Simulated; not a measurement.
# CH7AlO3Si: one molecule under many settings

How do the results and run time of CH7AlO3Si respond when the settings are drawn wide?

Method: the settings change from run to run; program: unnamed code, Gaussian basis.

### Step 1. The geometry

The structure was relaxed beforehand with PBE0-D4 in a triple-zeta def2 set.

13 atoms, charge 0, spin multiplicity 1.

Atoms are counted from 1 here; the program's logs count them from 0.

Bond lengths: C1–O2 1.399 Å, C1–H7 1.095 Å, C1–H8 1.095 Å, C1–H9 1.096 Å, O2–Al3 1.678 Å, Al3–O4 1.685 Å, Al3–O5 1.675 Å, O4–H10 0.956 Å, O5–Si6 1.623 Å, Si6–H11 1.487 Å, Si6–H12 1.487 Å, Si6–H13 1.487 Å. Angles: O2–C1–H7 110.0°, O2–C1–H8 110.0°, O2–C1–H9 112.5°, H7–C1–H8 107.9°, H7–C1–H9 108.1°, H8–C1–H9 108.1°, C1–O2–Al3 134.1°, O2–Al3–O4 120.2°, O2–Al3–O5 120.8°, O4–Al3–O5 119.1°, Al3–O4–H10 121.9°, Al3–O5–Si6 164.7°, O5–Si6–H11 109.6°, O5–Si6–H12 110.6°, O5–Si6–H13 110.5°, H11–Si6–H12 108.7°, H11–Si6–H13 108.7°, H12–Si6–H13 108.8°.

### Step 2. SVWN5/def2-TZVP

Options: relativity set to none.

Input file in.yaml:

```yaml
crystal:
  periodic: [false, false, false]
  atoms:
    - {symbol: C, position_ang: [-1.777636, -1.425931, 1.057860]}
    - {symbol: O, position_ang: [-1.777241, -0.579613, -0.056269]}
    - {symbol: Al, position_ang: [-0.615889, 0.382733, -0.790549]}
    - {symbol: O, position_ang: [-1.006382, 1.285365, -2.159351]}
    - {symbol: O, position_ang: [0.941680, 0.462396, -0.180391]}
    - {symbol: Si, position_ang: [2.505299, 0.810498, 0.080054]}
    - {symbol: H, position_ang: [-2.519645, -1.085350, 1.787156]}
    - {symbol: H, position_ang: [-2.045116, -2.443553, 0.755652]}
    - {symbol: H, position_ang: [-0.802253, -1.464211, 1.556967]}
    - {symbol: H, position_ang: [-1.883011, 1.272458, -2.539553]}
    - {symbol: H, position_ang: [3.002037, 0.030950, 1.245233]}
    - {symbol: H, position_ang: [3.323880, 0.459903, -1.111364]}
    - {symbol: H, position_ang: [2.674676, 2.259656, 0.369454]}
basis:
  gaussian: {orbitals: def2-TZVP}
hamiltonian: {xc: {name: SVWN5}, pseudopotentials: {relativity: none}}
```

Started as:

```console
$ dft run in.yaml --threads 2 --pin off --events-out ev --progress --plain --max-ram 20480MiB --backend cpu
```

The log of the run:

```text
Functional definition: SVWN5
  name "SVWN5"
  cite "Dirac, Proc. Camb. Phil. Soc. 26, 376 (1930) doi:10.1017/S0305004100016108"
  cite "Slater, Phys. Rev. 81, 385 (1951) doi:10.1103/PhysRev.81.385"
  cite "Vosko, Wilk & Nusair, Can. J. Phys. 58, 1200 (1980) doi:10.1139/p80-159"
  exchange = slater_x
  correlation = vwn5_c
1452 factors; their error is unknown
mean field evaluation 1: about -21638.9096 eV, gradient 1.1e2 eV
mean field evaluation 2: about -21542.5232 eV, gradient 2.4e2 eV
mean field evaluation 4: about -21660.5046 eV, gradient 2.0e1 eV
mean field evaluation 8: about -21661.2853 eV, gradient 1.1e-1 eV
mean field evaluation 16: about -21661.2578 eV, gradient 2.6e-4 eV
mean field -21661.25780805 eV, -796.0365419180 hartree, gradient 5.3e-5 eV, S^2 0.000000; 0 other end points of the search recorded, 0 dependent functions left out
reference -21661.25786048 eV, -796.0365438446 hartree; 32, 32 occupied and 208, 208 virtual orbitals, 1452 factors
Total energy: -21661.25786048 eV, -796.0365438446 hartree
```

Wall time 1.8 s (2 threads of AMD EPYC 7R13, shared host).

### Step 3. RPA/def2-SVP

This run has a grid of angular degree 11, the search for lower states set to off.

in.yaml, as its differences from that of step 2:

```diff
@@ -17,3 +17,5 @@
 basis:
-  gaussian: {orbitals: def2-TZVP}
-hamiltonian: {xc: {name: SVWN5}, pseudopotentials: {relativity: none}}
+  gaussian: {orbitals: def2-SVP, final_grid: {core_spheres: 5, valence_spheres: 4, degree: 11}}
+hamiltonian: {xc: {name: PBE0}}
+correlation: {method: rpa}
+scf: {lower_state_search: off}
```

Same command.

The log of the run, shortened:

```text
Functional definition: PBE0
  name "PBE0"
  cite "Adamo & Barone, J. Chem. Phys. 110, 6158 (1999) doi:10.1063/1.478522"
  cite "Perdew, Burke & Ernzerhof, Phys. Rev. Lett. 77, 3865 (1996) doi:10.1103/PhysRevLett.77.3865"
  parent pbe
[...]
1214 factors; integrals over basis functions are off by at most 1.6e-3 eV
[...]
mean field -21747.14610595 eV, -799.1928786484 hartree, gradient 4.2e-6 eV, S^2 0.000000; 0 other end points of the search recorded, 0 dependent functions left out
14 core orbitals not correlated: weight in the atoms' cores, before any rotation towards them, 1.000 or more for the frozen orbitals, at most 0.000 for the correlated occupied ones
reference -21692.52419864 eV, -797.1855605790 hartree; 18, 18 occupied and 95, 95 virtual orbitals, 1214 factors
Total energy: -21726.05137487 eV, -798.4176615798 hartree
Checks for a lower state left out: stability, starts, cluster_reference, orbital_swaps, neighbouring_geometries, increment
```

It took 1.6 s on 2 threads of AMD EPYC 7R13, shared host.

### Step 4. MP2/pcseg-2

Set apart from the defaults: charge -1, multiplicity 2, coordinates scaled by 1.05, finite nuclei.

Input file in.yaml:

```yaml
crystal:
  periodic: [false, false, false]
  atoms:
    - {symbol: C, position_ang: [-1.866517, -1.497228, 1.110753]}
    - {symbol: O, position_ang: [-1.866103, -0.608594, -0.059082]}
    - {symbol: Al, position_ang: [-0.646683, 0.401869, -0.830077]}
    - {symbol: O, position_ang: [-1.056701, 1.349633, -2.267318]}
    - {symbol: O, position_ang: [0.988764, 0.485516, -0.189410]}
    - {symbol: Si, position_ang: [2.630564, 0.851022, 0.084056]}
    - {symbol: H, position_ang: [-2.645627, -1.139617, 1.876514]}
    - {symbol: H, position_ang: [-2.147372, -2.565731, 0.793434]}
    - {symbol: H, position_ang: [-0.842365, -1.537422, 1.634816]}
    - {symbol: H, position_ang: [-1.977162, 1.336081, -2.666530]}
    - {symbol: H, position_ang: [3.152139, 0.032498, 1.307495]}
    - {symbol: H, position_ang: [3.490074, 0.482898, -1.166932]}
    - {symbol: H, position_ang: [2.808410, 2.372638, 0.387927]}
basis:
  gaussian: {orbitals: pcseg-2, nuclear_model: gaussian}
total_charge: -1
magnetization: {spin_polarized: true, initial_magnetization: 1}
hamiltonian: {xc: {name: HF}}
correlation: {method: mp2}
output: {forces: true}
```

Started as:

```console
$ dft run in.yaml --threads 2 --pin off --events-out ev --progress --plain --max-ram 20480MiB --backend cuda --devices 0, --max-vram 18GiB
```

The log of the run, shortened:

```text
Functional definition: HF
  name "HF"
  cite "Fock, Z. Phys. 61, 126 (1930) doi:10.1007/BF01340294"
  parent pbe
[...]
1715 factors; integrals over basis functions are off by at most 1.2e-3 eV
[...]
mean field -21704.46629529 eV, -797.6244245364 hartree, gradient 2.5e-6 eV, S^2 0.755946; 9 other end points of the search recorded, 0 dependent functions left out
14 core orbitals not correlated: weight in the atoms' cores, before any rotation towards them, 1.000 or more for the frozen orbitals, at most 0.000 for the correlated occupied ones
reference -21704.46629529 eV, -797.6244245364 hartree; 19, 18 occupied and 253, 254 virtual orbitals, 1715 factors
second order -30.17699631 eV of doubles, -0.00000000 eV of singles
[...]
Total energy: -21734.64329160 eV, -798.7334086961 hartree
Atom 0 at    -1.866517    -1.497228     1.110753 Å, force     0.113725     0.182610    -0.170920 eV/Å
[...]
Atom 3 at    -1.056701     1.349633    -2.267318 Å, force    -1.351875     0.037084    -0.128263 eV/Å
Atom 4 at     0.988764     0.485516    -0.189410 Å, force     1.949219     0.640669     0.570607 eV/Å
Atom 5 at     2.630564     0.851022     0.084056 Å, force    -1.718118    -0.370302    -0.395503 eV/Å
Atom 6 at    -2.645627    -1.139617     1.876514 Å, force     1.162885    -0.475055    -1.178503 eV/Å
Atom 7 at    -2.147372    -2.565731     0.793434 Å, force     0.446601     1.643079     0.399883 eV/Å
Atom 8 at    -0.842365    -1.537422     1.634816 Å, force    -1.512971     0.108170    -0.851510 eV/Å
Atom 9 at    -1.977162     1.336081    -2.666530 Å, force     1.502106    -0.173094     0.876480 eV/Å
Atom 10 at     3.152139     0.032498     1.307495 Å, force    -0.253025     0.754838    -1.012808 eV/Å
Atom 11 at     3.490074     0.482898    -1.166932 Å, force    -0.551868     0.366702     1.147014 eV/Å
Atom 12 at     2.808410     2.372638     0.387927 Å, force     0.042489    -1.276174    -0.215180 eV/Å
Dipole moment:     0.075370    -0.172334     0.631906 e Å
```

It took 8.6 s on 1 × H100 (card shared with other runs) with 2 threads of AMD EPYC 7R13, shared host; peak host memory 1.2 GiB.

Largest force 2.130 eV/Å, ⟨S²⟩ 0.756.

### Step 5. wB97X-V/cc-pVTZ

Options: charge -1, multiplicity 2, restricted open-shell orbitals, atoms shaken by 0.03 Å, density fitting with def2-universal-jkfit, the search for lower states set to off.

Input file in.yaml:

```yaml
crystal:
  periodic: [false, false, false]
  atoms:
    - {symbol: C, position_ang: [-1.763028, -1.394145, 1.097271]}
    - {symbol: O, position_ang: [-1.764220, -0.587952, -0.084713]}
    - {symbol: Al, position_ang: [-0.670590, 0.393121, -0.825526]}
    - {symbol: O, position_ang: [-1.002979, 1.250366, -2.149071]}
    - {symbol: O, position_ang: [0.963552, 0.445502, -0.246560]}
    - {symbol: Si, position_ang: [2.535572, 0.825947, 0.065992]}
    - {symbol: H, position_ang: [-2.540593, -1.061909, 1.769560]}
    - {symbol: H, position_ang: [-2.036286, -2.447873, 0.748924]}
    - {symbol: H, position_ang: [-0.754321, -1.433427, 1.539877]}
    - {symbol: H, position_ang: [-1.907372, 1.247085, -2.525629]}
    - {symbol: H, position_ang: [3.051325, -0.021404, 1.225214]}
    - {symbol: H, position_ang: [3.340133, 0.436185, -1.101557]}
    - {symbol: H, position_ang: [2.730166, 2.260161, 0.376275]}
basis:
  gaussian: {orbitals: cc-pVTZ, fitting: {mean_field: def2-universal-jkfit}}
total_charge: -1
magnetization: {spin_polarized: false, initial_magnetization: 1}
hamiltonian: {xc: {name: wB97X-V}}
scf: {lower_state_search: off}
output: {forces: true}
```

The command is unchanged.

The log of the run, shortened:

```text
Functional definition: wB97X-V
  name "wB97X-V"
  cite "Mardirossian & Head-Gordon, Phys. Chem. Chem. Phys. 16, 9904 (2014) doi:10.1039/C3CP54374A"
  cite "Becke, J. Chem. Phys. 107, 8554 (1997) doi:10.1063/1.475007"
  cite "Vydrov & Van Voorhis, J. Chem. Phys. 133, 244103 (2010) doi:10.1063/1.3521275"
[...]
      + integral(e_c_pw_opposite_spin*poly(b97_u_opposite, cos0, cos1)) + vv10(b, c)
[...]
688 factors; integrals over basis functions are off by at most 1.1e0 eV
688 factors; integrals over basis functions are off by at most 3.9e-6 eV
[...]
mean field -21769.05443709 eV, -799.9979949681 hartree, gradient 8.9e-6 eV, S^2 0.750000; 0 other end points of the search recorded, 0 dependent functions left out
[...]
reference -21769.05443595 eV, -799.9979949262 hartree; 33, 32 occupied and 253, 254 virtual orbitals, 688 factors
Total energy: -21769.05443595 eV, -799.9979949262 hartree
[...]
Atom 5 at     2.535572     0.825947     0.065992 Å, force    -1.684083    -1.054068     0.113416 eV/Å
Atom 6 at    -2.540593    -1.061909     1.769560 Å, force    -0.078003     0.244253     0.539121 eV/Å
Atom 7 at    -2.036286    -2.447873     0.748924 Å, force     0.324190     0.954662     0.687962 eV/Å
Atom 8 at    -0.754321    -1.433427     1.539877 Å, force    -0.360739     0.108186     0.254841 eV/Å
Atom 9 at    -1.907372     1.247085    -2.525629 Å, force     0.713228     0.015817     0.325497 eV/Å
Atom 10 at     3.051325    -0.021404     1.225214 Å, force    -0.000721     0.404779    -0.215634 eV/Å
Atom 11 at     3.340133     0.436185    -1.101557 Å, force     0.526931     0.085913    -0.315111 eV/Å
Atom 12 at     2.730166     2.260161     0.376275 Å, force     0.197994     0.217903     0.088480 eV/Å
Dipole moment:     0.090939    -0.395410     0.277027 e Å
Checks for a lower state left out: stability, starts, cluster_reference, orbital_swaps, neighbouring_geometries, increment
```

Wall time 3.8 s (1 × H100 (card shared with other runs) with 2 threads of AMD EPYC 7R13, shared host); peak host memory 0.88 GiB.

Largest force 4.617 eV/Å.

[end of part 1 of 2]
